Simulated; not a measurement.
# CuF2: further runs on the relaxed cell, part 2 of 4

This session takes CuF2 and sets out to repeat the electronic structure at other levels of theory.

DFT PBE+D3(BJ), scalar-relativistic, plane waves, PAW. Steps at another level of theory say so in their titles or inputs.

## Step 4: Levels beside the edges (r2SCAN)

input.yaml

```yaml
crystal:
  lattice:
    - [3.3351924437, 0.0, 0.0282330002]
    - [0.0, 4.5692670086, 0.0]
    - [-2.760852326, 0.0, 4.611002079]
  atoms:
    - { symbol: Cu, position: [0.0, 0.0, 0.0], spin: 1.0 }
    - { symbol: Cu, position: [0.0, 0.5, 0.5], spin: 1.0 }
    - { symbol: F, position: [0.263077033, 0.3006634647, 0.2937017282] }
    - { symbol: F, position: [0.736922967, 0.8006634647, 0.2062982718] }
    - { symbol: F, position: [0.736922967, 0.6993365353, 0.7062982718] }
    - { symbol: F, position: [0.263077033, 0.1993365353, 0.7937017282] }
basis:
  ecutwfc: 500
kpoints:
  mp_grid: { grid: [12, 8, 8] }
hamiltonian:
  xc: r2scan
scf:
  occupations: { method: gaussian, width: 0.1 }
output:
  forces: false
  stress: false
  eigenvalues: true
  populations: true
  eigenstates:
    kpoints:
      - [0.0, 0.0, 0.0]
      - [0.010616247, 0.0, -0.008788066]
      - [-0.010616247, 0.0, 0.008788066]
      - [0.0, 0.014544429, 0.0]
      - [0.0, -0.014544429, 0.0]
      - [8.9868e-05, 0.0, 0.014677275]
      - [-8.9868e-05, 0.0, -0.014677275]
      - [0.00750682, 0.010284464, -0.006214101]
      - [-0.00750682, -0.010284464, 0.006214101]
      - [0.007570367, 0.0, 0.0041643]
      - [-0.007570367, 0.0, -0.0041643]
      - [6.3547e-05, 0.010284464, 0.010378401]
      - [-6.3547e-05, -0.010284464, -0.010378401]
      - [0.006181179, 0.00839723, 0.003400137]
      - [-0.006181179, -0.00839723, -0.003400137]
      - [0.276042, 0.0, -0.125]
      - [0.286658247, 0.0, -0.133788066]
      - [0.265425753, 0.0, -0.116211934]
      - [0.276042, 0.014544429, -0.125]
      - [0.276042, -0.014544429, -0.125]
      - [0.276131868, 0.0, -0.110322725]
      - [0.275952132, 0.0, -0.139677275]
      - [0.28354882, 0.010284464, -0.131214101]
      - [0.26853518, -0.010284464, -0.118785899]
      - [0.283612367, 0.0, -0.1208357]
      - [0.268471633, 0.0, -0.1291643]
      - [0.276105547, 0.010284464, -0.114621599]
      - [0.275978453, -0.010284464, -0.135378401]
      - [0.282223179, 0.00839723, -0.121599863]
      - [0.269860821, -0.00839723, -0.128400137]
    e_range: [-2.122045, 2.122045]
magnetization:
  spin_polarized: true
checkpoint:
  read: start.run
  write: ck
  compress: false
  write_wavefunctions: false
  write_every: 100000
```

On the command line:

```bash
$ dft run input.yaml --threads 2 --pin off --max-ram 5120MiB --backend cpu --events-out ev --progress --plain --runs-dir out
```

What it wrote:

```text
[... 36 lines left out ...]
SCF 1 converged in 2 iterations: F = -16500.810074 eV  dr2 = 5.26e-8
this state was not tested for a lower state beside it, because the mixer in use, unlike msr1, does not test its closes by its own steps (another_mixer; see scf.mixing.algorithm and scf.lower_state_search)
NSCF: frozen V_eff on 30 k-points
SCF converged after 2 iterations
Magnetization: 2.0000 μB (34.0000 up, 32.0000 down)
Absolute magnetization: 2.1105 μB (∫|ρ↑−ρ↓|, with the PAW one-centre terms)
Spin contamination: 0.0028 ħ² per cell (⟨S²⟩ above its minimum at these occupations)
Per-site moments (μB) at R_I (Å): [(0.7868134116356477, 0.7983742760258368), (0.7868134116356478, 0.7983742760258368), (0.10669902593661633, 0.7983742760258368), (0.10669902593661644, 0.7983742760258369), (0.10669902593661636, 0.7983742760258369), (0.10669902593661636, 0.7983742760258368)]
Free energy (F): -16500.810074 eV
Harris-Foulkes:  -16500.810074 eV  (|F-HF|=6.08e-8)
Internal energy: -16500.810074 eV  (E = F + TS)
E sigma→0 (E₀):  -16500.810074 eV
Entropy (-TS):   -0.000000 eV (-0.000 meV/atom)
Fermi energy:    5.795083 eV
--- Per-component energies (eV) ---
  E_band       = -1299.041158
  E_kinetic    = 1416.160947
  E_local      = -12734.669028  (includes V_loc(G=0)·N_el)
  E_nonlocal   = 1083.016233
  E_hartree    = 5418.509713
  E_xc         = -478.601267
  E_vxc        = -703.347261  (∫ρ·V_xc dr)
  E_paw        = -4163.205584  (= ΣΔE_a)
  E_vpaw       = -1247.294052  (= ΣTr[D̂ρ^β])
  E_aug_tail   = 0.004527  (compensation charges beyond the density's cutoff)
  E_vtau       = 50.067167  (kinetic-family band-sum trace: ∫τ·v_τ [+ j·A + Jᵃ·Aᵃ] dr)
  E_ewald      = -7041.297833
  E_core_change = -0.727782  (= ΣΔE_core)
  E_smearing   = -0.000000  (= −TS)
  E_closure    = 0.000000  (closes the sum)
  Σ components = -16500.810074   (vs F -16500.810074, Δ=0.00e0)
--- Band table (eV; the first three rows and the last of 500) ---
  k-point 0 ↑: bands = ["-111.3153", "-111.3152", "-67.6875", "-67.6874", "-67.5856", "-67.5852", "-66.0510", "-66.0510", "-19.0367", "-18.3495", "-18.3345", "-18.2796", "-1.8773", "-1.3544", "-0.1892", "0.1867", "0.2160", "0.2571", "0.5411", "1.1020", "1.9747", "2.3541", "2.3586", "2.4027", "2.5058", "2.7474", "3.0401", "3.0891", "3.3763", "3.4510", "3.8870", "4.6287", "4.6389", "4.9177", "9.1147", "14.6614", "14.8944", "15.4635", "18.7281", "19.4033", "19.8854", "20.2322", "20.6928", "22.3386", "23.5110", "25.0170", "27.9952", "28.1374"]
  k-point 1 ↑: bands = ["-111.3153", "-111.3152", "-67.6875", "-67.6874", "-67.5855", "-67.5852", "-66.0510", "-66.0510", "-19.0134", "-18.3873", "-18.3309", "-18.2716", "-1.7975", "-1.3174", "-0.1349", "-0.0126", "0.2568", "0.4123", "0.4505", "1.0299", "1.8499", "2.1367", "2.1646", "2.5337", "2.7174", "2.8732", "3.0898", "3.1239", "3.3939", "3.4460", "3.8626", "4.6096", "4.6110", "4.8628", "9.3266", "14.4072", "14.7528", "15.7422", "18.9183", "19.2188", "19.7994", "20.4338", "20.8237", "22.5559", "23.4041", "25.0736", "27.5421", "27.6541"]
  k-point 2 ↑: bands = ["-111.3152", "-111.3152", "-67.6875", "-67.6874", "-67.5855", "-67.5852", "-66.0510", "-66.0510", "-18.9466", "-18.4748", "-18.3209", "-18.2684", "-1.5702", "-1.2116", "-0.2325", "0.0275", "0.1272", "0.3387", "0.5954", "0.8930", "1.5652", "1.7327", "2.1048", "2.5226", "3.0521", "3.0697", "3.1943", "3.2712", "3.4316", "3.4442", "3.7957", "4.5295", "4.5635", "4.7058", "9.9038", "13.5804", "15.0086", "15.9621", "18.9483", "19.2544", "19.7813", "20.8145", "21.2267", "22.9294", "23.1233", "25.2139", "26.3965", "26.9247"]
  k-point 249 ↓: bands = ["-109.8213", "-109.8213", "-65.7551", "-65.7551", "-65.7424", "-65.7424", "-65.5510", "-65.5510", "-18.2329", "-18.2329", "-18.1598", "-18.1598", "-0.6323", "-0.6323", "0.0548", "0.0548", "0.5017", "0.5017", "1.0451", "1.0451", "1.6677", "1.6677", "2.3029", "2.3029", "3.3562", "3.3562", "4.0241", "4.0241", "4.2472", "4.2472", "4.8138", "4.8138", "6.9297", "6.9297", "14.7956", "14.7956", "15.4348", "15.4348", "19.0099", "19.0099", "19.3665", "19.3665", "21.0333", "21.0333", "22.0449", "22.0449", "26.4864", "26.4864"]
--- Löwdin populations: 6 sites ---
  site symbol       q [e]    m [muB]
     0     Cu     17.5866     0.7388
     1     Cu     17.5866     0.7388
     2      F      7.6370     0.1255
     3      F      7.6370     0.1255
     4      F      7.6370     0.1255
     5      F      7.6370     0.1255
  spilling = 0.004223 (of n_electrons = 66.000000)
```

Wall time 86 s (2 threads of Arm Neoverse V1, shared host); peak memory 1.5 GiB.

The search puts the valence top at k = (0.000, 0.000, 0.000) and the conduction bottom at (0.276, 0.000, -0.125), 0.62 eV apart.

Curvature masses (electron masses; step 0.02 1/Å; n/a where the band is flat or the point is no extremum):

```csv
carrier,band,x,y,z,[110],[101],[011],[111]
hole,32 dn,2.05,8.51,5.51,3.32,2.31,6.62,3.04
electron,33 dn,2.83,1.64,1.84,2.08,2.17,1.74,1.96
```

[end of part 2 of 4]
